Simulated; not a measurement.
**CH₂As (quartet): wB97M-V, B2PLYP over vertical spin and charge gaps, def2-QZVPP**

How well do these functionals follow the top wave-function level for CH₂As (quartet) over vertical spin and charge gaps?

Method: def2-QZVPP, all electrons in the functionals, frozen cores in the correlation of double hybrids and RPA; program: unnamed code, Gaussian basis.

To be run: wB97M-V, B2PLYP, at charge 0, quartet; charge 0, doublet; charge 0, sextet; charge 1, triplet; charge 1, quintet.

10 further runs of the same task are left out: 10 set aside as unsound or not needed.

### Step 1. The system

The geometry is a PBE0/def2-TZVP stationary point (not a proven minimum). No spin-orbit coupling is included. The filled d shell of As may be among the frozen orbitals whatever the setting's name suggests; the logs give the count.

4 atoms, charge 0, spin multiplicity 4.

Atoms are counted from 1 here; the program's logs count them from 0.

Bond lengths: C1–As2 2.112 Å, As2–H3 1.516 Å, As2–H4 1.516 Å. Angles: C1–As2–H3 130.1°, C1–As2–H4 130.1°, H3–As2–H4 99.8°.

No dispersion term is added; wB97M-V holds VV10 nonlocal correlation.

The geometry shown and the zero of energy belong to the point charge 0, quartet. The yardstick, RCCSD(T), and other wave-function levels (R restricted, U unrestricted, valence and pair active spaces) come from earlier runs.

### Step 2. wB97M-V, charge 0, quartet

Contents of in.yaml:

```yaml
crystal:
  periodic: [false, false, false]
  atoms:
    - {symbol: C, position_ang: [0.000000, 0.000000, 1.849086]}
    - {symbol: As, position_ang: [0.000000, 0.000000, -0.263069]}
    - {symbol: H, position_ang: [0.000000, 1.159482, -1.239794]}
    - {symbol: H, position_ang: [0.000000, -1.159482, -1.239794]}
basis:
  gaussian: {orbitals: "def2-QZVPP.json"}
magnetization: {spin_polarized: true, initial_magnetization: 3}
hamiltonian: {xc: {name: wB97M-V}}
output: {orbitals: {seedname: orbitals}}
```

Run with:

```
$ dft run in.yaml --threads 1 --pin off --events-out ev --progress --plain --max-ram 2393MiB
```

Standard output:

```text
Functional definition: wB97M-V
  name "wB97M-V"
  cite "Mardirossian & Head-Gordon, J. Chem. Phys. 144, 214110 (2016) doi:10.1063/1.4952647"
  cite "Becke, J. Chem. Phys. 107, 8554 (1997) doi:10.1063/1.475007"
  cite "Vydrov & Van Voorhis, J. Chem. Phys. 133, 244103 (2010) doi:10.1063/1.3521275"
  # Of w^i u^j: cxij and so on, Table III.
  parameter omega = 0.3/bohr
  parameter cx = 0.15
  parameter cx01 = 1.007
  parameter cx10 = 0.259
  parameter css00 = 0.443
  parameter css04 = -1.437
  parameter css10 = -4.535
  parameter css20 = -3.390
  parameter css43 = 4.278
  parameter cos00 = 1.000
  parameter cos10 = 1.358
  parameter cos20 = 2.924
  parameter cos21 = -8.812
  parameter cos60 = -1.390
  parameter cos61 = 9.142
  parameter b = 6.0
  parameter c = 0.01
  gx(w, u) = 1 - cx + cx01*u + cx10*w
  gss(w, u) = css00 + css04*u^4 + css10*w + css20*w^2 + css43*w^4*u^3
  gos(w, u) = cos00 + cos10*w + (cos20 + cos21*u)*w^2 + (cos60 + cos61*u)*w^6
  exchange = spin_sum(e_x_unif_sr(omega)*gx(b97_w, b97_u_x)) + cx*exact_x_sr(omega) + exact_x_lr(omega)
  correlation = spin_sum(e_c_pw_mod_same_spin*gss(b97_w, b97_u_same))
      + integral(e_c_pw_mod_opposite_spin*gos(b97_w_opposite, b97_u_opposite)) + vv10(b, c)
818 factors; their error is unknown
172 factors; integrals over basis functions are off by at most 3.5e-5 eV
mean field evaluation 1: about -61899.4147 eV, gradient 1.6e1 eV
mean field evaluation 2: about -61899.9262 eV, gradient 1.4e1 eV
mean field evaluation 4: about -61900.6996 eV, gradient 9.0e-1 eV
mean field evaluation 8: about -61900.7103 eV, gradient 4.2e-2 eV
mean field evaluation 16: about -61900.7919 eV, gradient 2.9e-4 eV
mean field -61900.79192609 eV, -2274.8121454200 hartree, gradient 4.9e-5 eV, S^2 3.757213; 1 other end points of the search recorded, 0 dependent functions left out
reference -61900.79196938 eV, -2274.8121470108 hartree; 22, 19 occupied and 184, 187 virtual orbitals, 818 factors
Total energy: -61900.79196938 eV, -2274.8121470108 hartree
```

Run time: 22 s. Hardware: 1 thread of Arm Neoverse V2, shared host; peak memory 0.56 GiB.

From the report: ⟨S²⟩ of the determinant 3.757 (pure quartet: 3.75).

### Step 3. wB97M-V, charge 0, doublet

Changes to in.yaml since step 2:

```diff
@@ -9,3 +9,3 @@
   gaussian: {orbitals: "def2-QZVPP.json"}
-magnetization: {spin_polarized: true, initial_magnetization: 3}
+magnetization: {spin_polarized: true, initial_magnetization: 1}
 hamiltonian: {xc: {name: wB97M-V}}
```

The command is unchanged.

Standard output:

```text
Functional definition: wB97M-V
  name "wB97M-V"
  cite "Mardirossian & Head-Gordon, J. Chem. Phys. 144, 214110 (2016) doi:10.1063/1.4952647"
  cite "Becke, J. Chem. Phys. 107, 8554 (1997) doi:10.1063/1.475007"
  cite "Vydrov & Van Voorhis, J. Chem. Phys. 133, 244103 (2010) doi:10.1063/1.3521275"
  # Of w^i u^j: cxij and so on, Table III.
  parameter omega = 0.3/bohr
  parameter cx = 0.15
  parameter cx01 = 1.007
  parameter cx10 = 0.259
  parameter css00 = 0.443
  parameter css04 = -1.437
  parameter css10 = -4.535
  parameter css20 = -3.390
  parameter css43 = 4.278
  parameter cos00 = 1.000
  parameter cos10 = 1.358
  parameter cos20 = 2.924
  parameter cos21 = -8.812
  parameter cos60 = -1.390
  parameter cos61 = 9.142
  parameter b = 6.0
  parameter c = 0.01
  gx(w, u) = 1 - cx + cx01*u + cx10*w
  gss(w, u) = css00 + css04*u^4 + css10*w + css20*w^2 + css43*w^4*u^3
  gos(w, u) = cos00 + cos10*w + (cos20 + cos21*u)*w^2 + (cos60 + cos61*u)*w^6
  exchange = spin_sum(e_x_unif_sr(omega)*gx(b97_w, b97_u_x)) + cx*exact_x_sr(omega) + exact_x_lr(omega)
  correlation = spin_sum(e_c_pw_mod_same_spin*gss(b97_w, b97_u_same))
      + integral(e_c_pw_mod_opposite_spin*gos(b97_w_opposite, b97_u_opposite)) + vv10(b, c)
818 factors; their error is unknown
172 factors; integrals over basis functions are off by at most 3.5e-5 eV
mean field evaluation 1: about -61901.1979 eV, gradient 1.1e1 eV
mean field evaluation 2: about -61901.0725 eV, gradient 1.3e1 eV
mean field evaluation 4: about -61901.8230 eV, gradient 7.2e-1 eV
mean field evaluation 8: about -61901.8901 eV, gradient 3.5e-1 eV
mean field evaluation 16: about -61902.0041 eV, gradient 1.1e-2 eV
mean field evaluation 32: about -61901.9893 eV, gradient 1.3e0 eV
mean field -61902.00412040 eV, -2274.8566927392 hartree, gradient 6.6e-5 eV, S^2 1.034079; 4 other end points of the search recorded, 0 dependent functions left out
reference -61902.00416424 eV, -2274.8566943505 hartree; 21, 20 occupied and 185, 186 virtual orbitals, 818 factors
Total energy: -61902.00416424 eV, -2274.8566943505 hartree
```

Run time: 40 s. Hardware: 1 thread of Arm Neoverse V2, shared host; peak memory 0.61 GiB.

From the report: ⟨S²⟩ of the determinant 1.034 (pure doublet: 0.75).

From charge 0, quartet: -117.0 kJ/mol.

### Step 4. wB97M-V, charge 0, sextet

Changes to in.yaml since step 3:

```diff
@@ -9,3 +9,3 @@
   gaussian: {orbitals: "def2-QZVPP.json"}
-magnetization: {spin_polarized: true, initial_magnetization: 1}
+magnetization: {spin_polarized: true, initial_magnetization: 5}
 hamiltonian: {xc: {name: wB97M-V}}
```

Same command.

Standard output:

```text
Functional definition: wB97M-V
  name "wB97M-V"
  cite "Mardirossian & Head-Gordon, J. Chem. Phys. 144, 214110 (2016) doi:10.1063/1.4952647"
  cite "Becke, J. Chem. Phys. 107, 8554 (1997) doi:10.1063/1.475007"
  cite "Vydrov & Van Voorhis, J. Chem. Phys. 133, 244103 (2010) doi:10.1063/1.3521275"
  # Of w^i u^j: cxij and so on, Table III.
  parameter omega = 0.3/bohr
  parameter cx = 0.15
  parameter cx01 = 1.007
  parameter cx10 = 0.259
  parameter css00 = 0.443
  parameter css04 = -1.437
  parameter css10 = -4.535
  parameter css20 = -3.390
  parameter css43 = 4.278
  parameter cos00 = 1.000
  parameter cos10 = 1.358
  parameter cos20 = 2.924
  parameter cos21 = -8.812
  parameter cos60 = -1.390
  parameter cos61 = 9.142
  parameter b = 6.0
  parameter c = 0.01
  gx(w, u) = 1 - cx + cx01*u + cx10*w
  gss(w, u) = css00 + css04*u^4 + css10*w + css20*w^2 + css43*w^4*u^3
  gos(w, u) = cos00 + cos10*w + (cos20 + cos21*u)*w^2 + (cos60 + cos61*u)*w^6
  exchange = spin_sum(e_x_unif_sr(omega)*gx(b97_w, b97_u_x)) + cx*exact_x_sr(omega) + exact_x_lr(omega)
  correlation = spin_sum(e_c_pw_mod_same_spin*gss(b97_w, b97_u_same))
      + integral(e_c_pw_mod_opposite_spin*gos(b97_w_opposite, b97_u_opposite)) + vv10(b, c)
818 factors; their error is unknown
172 factors; integrals over basis functions are off by at most 3.5e-5 eV
mean field evaluation 1: about -61895.7381 eV, gradient 1.6e1 eV
mean field evaluation 2: about -61896.4201 eV, gradient 1.4e1 eV
mean field evaluation 4: about -61897.1720 eV, gradient 1.1e0 eV
mean field evaluation 8: about -61897.2850 eV, gradient 1.6e-1 eV
mean field evaluation 16: about -61897.2853 eV, gradient 1.1e-4 eV
mean field -61897.28529515 eV, -2274.6832791100 hartree, gradient 4.2e-5 eV, S^2 8.756416; 0 other end points of the search recorded, 0 dependent functions left out
reference -61897.28533654 eV, -2274.6832806309 hartree; 23, 18 occupied and 183, 188 virtual orbitals, 818 factors
Total energy: -61897.28533654 eV, -2274.6832806309 hartree
```

Run time: 17 s. Hardware: 1 thread of Arm Neoverse V2, shared host; peak memory 0.56 GiB.

From the report: ⟨S²⟩ of the determinant 8.756 (pure sextet: 8.75).

From charge 0, quartet: +338.3 kJ/mol.

### Step 5. wB97M-V, charge 1, triplet

Changes to in.yaml since step 4:

```diff
@@ -9,3 +9,4 @@
   gaussian: {orbitals: "def2-QZVPP.json"}
-magnetization: {spin_polarized: true, initial_magnetization: 5}
+total_charge: 1
+magnetization: {spin_polarized: true, initial_magnetization: 2}
 hamiltonian: {xc: {name: wB97M-V}}
```

The command is unchanged.

Standard output:

```text
Functional definition: wB97M-V
  name "wB97M-V"
  cite "Mardirossian & Head-Gordon, J. Chem. Phys. 144, 214110 (2016) doi:10.1063/1.4952647"
  cite "Becke, J. Chem. Phys. 107, 8554 (1997) doi:10.1063/1.475007"
  cite "Vydrov & Van Voorhis, J. Chem. Phys. 133, 244103 (2010) doi:10.1063/1.3521275"
  # Of w^i u^j: cxij and so on, Table III.
  parameter omega = 0.3/bohr
  parameter cx = 0.15
  parameter cx01 = 1.007
  parameter cx10 = 0.259
  parameter css00 = 0.443
  parameter css04 = -1.437
  parameter css10 = -4.535
  parameter css20 = -3.390
  parameter css43 = 4.278
  parameter cos00 = 1.000
  parameter cos10 = 1.358
  parameter cos20 = 2.924
  parameter cos21 = -8.812
  parameter cos60 = -1.390
  parameter cos61 = 9.142
  parameter b = 6.0
  parameter c = 0.01
  gx(w, u) = 1 - cx + cx01*u + cx10*w
  gss(w, u) = css00 + css04*u^4 + css10*w + css20*w^2 + css43*w^4*u^3
  gos(w, u) = cos00 + cos10*w + (cos20 + cos21*u)*w^2 + (cos60 + cos61*u)*w^6
  exchange = spin_sum(e_x_unif_sr(omega)*gx(b97_w, b97_u_x)) + cx*exact_x_sr(omega) + exact_x_lr(omega)
  correlation = spin_sum(e_c_pw_mod_same_spin*gss(b97_w, b97_u_same))
      + integral(e_c_pw_mod_opposite_spin*gos(b97_w_opposite, b97_u_opposite)) + vv10(b, c)
818 factors; their error is unknown
172 factors; integrals over basis functions are off by at most 3.5e-5 eV
mean field evaluation 1: about -61891.5708 eV, gradient 1.4e1 eV
mean field evaluation 2: about -61891.8105 eV, gradient 1.3e1 eV
mean field evaluation 4: about -61892.7735 eV, gradient 1.2e0 eV
mean field evaluation 8: about -61892.8011 eV, gradient 1.4e-1 eV
mean field evaluation 16: about -61892.8832 eV, gradient 2.6e-3 eV
mean field -61892.88323495 eV, -2274.5215063814 hartree, gradient 4.1e-5 eV, S^2 2.003779; 1 other end points of the search recorded, 0 dependent functions left out
reference -61892.88328110 eV, -2274.5215080775 hartree; 21, 19 occupied and 185, 187 virtual orbitals, 818 factors
Total energy: -61892.88328110 eV, -2274.5215080775 hartree
```

Wall time 45 s (1 thread of Arm Neoverse V2, shared host); peak memory 0.76 GiB.

From the report: ⟨S²⟩ of the determinant 2.004 (pure triplet: 2.00).

From charge 0, quartet: +763.1 kJ/mol.

### Step 6. wB97M-V, charge 1, quintet

Changes to in.yaml since step 5:

```diff
@@ -10,3 +10,3 @@
 total_charge: 1
-magnetization: {spin_polarized: true, initial_magnetization: 2}
+magnetization: {spin_polarized: true, initial_magnetization: 4}
 hamiltonian: {xc: {name: wB97M-V}}
```

Launched as before.

Standard output:

```text
Functional definition: wB97M-V
  name "wB97M-V"
  cite "Mardirossian & Head-Gordon, J. Chem. Phys. 144, 214110 (2016) doi:10.1063/1.4952647"
  cite "Becke, J. Chem. Phys. 107, 8554 (1997) doi:10.1063/1.475007"
  cite "Vydrov & Van Voorhis, J. Chem. Phys. 133, 244103 (2010) doi:10.1063/1.3521275"
  # Of w^i u^j: cxij and so on, Table III.
  parameter omega = 0.3/bohr
  parameter cx = 0.15
  parameter cx01 = 1.007
  parameter cx10 = 0.259
  parameter css00 = 0.443
  parameter css04 = -1.437
  parameter css10 = -4.535
  parameter css20 = -3.390
  parameter css43 = 4.278
  parameter cos00 = 1.000
  parameter cos10 = 1.358
  parameter cos20 = 2.924
  parameter cos21 = -8.812
  parameter cos60 = -1.390
  parameter cos61 = 9.142
  parameter b = 6.0
  parameter c = 0.01
  gx(w, u) = 1 - cx + cx01*u + cx10*w
  gss(w, u) = css00 + css04*u^4 + css10*w + css20*w^2 + css43*w^4*u^3
  gos(w, u) = cos00 + cos10*w + (cos20 + cos21*u)*w^2 + (cos60 + cos61*u)*w^6
  exchange = spin_sum(e_x_unif_sr(omega)*gx(b97_w, b97_u_x)) + cx*exact_x_sr(omega) + exact_x_lr(omega)
  correlation = spin_sum(e_c_pw_mod_same_spin*gss(b97_w, b97_u_same))
      + integral(e_c_pw_mod_opposite_spin*gos(b97_w_opposite, b97_u_opposite)) + vv10(b, c)
818 factors; their error is unknown
172 factors; integrals over basis functions are off by at most 3.5e-5 eV
mean field evaluation 1: about -61889.5333 eV, gradient 1.3e1 eV
mean field evaluation 2: about -61890.2723 eV, gradient 8.3e0 eV
mean field evaluation 4: about -61890.6810 eV, gradient 1.2e0 eV
mean field evaluation 8: about -61890.7927 eV, gradient 1.5e-1 eV
mean field evaluation 16: about -61890.7929 eV, gradient 3.6e-5 eV
mean field -61890.79292606 eV, -2274.4446889465 hartree, gradient 3.6e-5 eV, S^2 6.004511; 0 other end points of the search recorded, 0 dependent functions left out
reference -61890.79297132 eV, -2274.4446906099 hartree; 22, 18 occupied and 184, 188 virtual orbitals, 818 factors
Total energy: -61890.79297132 eV, -2274.4446906099 hartree
```

Run time: 16 s. Hardware: 1 thread of Arm Neoverse V2, shared host; peak memory 0.56 GiB.

From the report: ⟨S²⟩ of the determinant 6.005 (pure quintet: 6.00).

From charge 0, quartet: +964.8 kJ/mol.

[end of part 1 of 2]
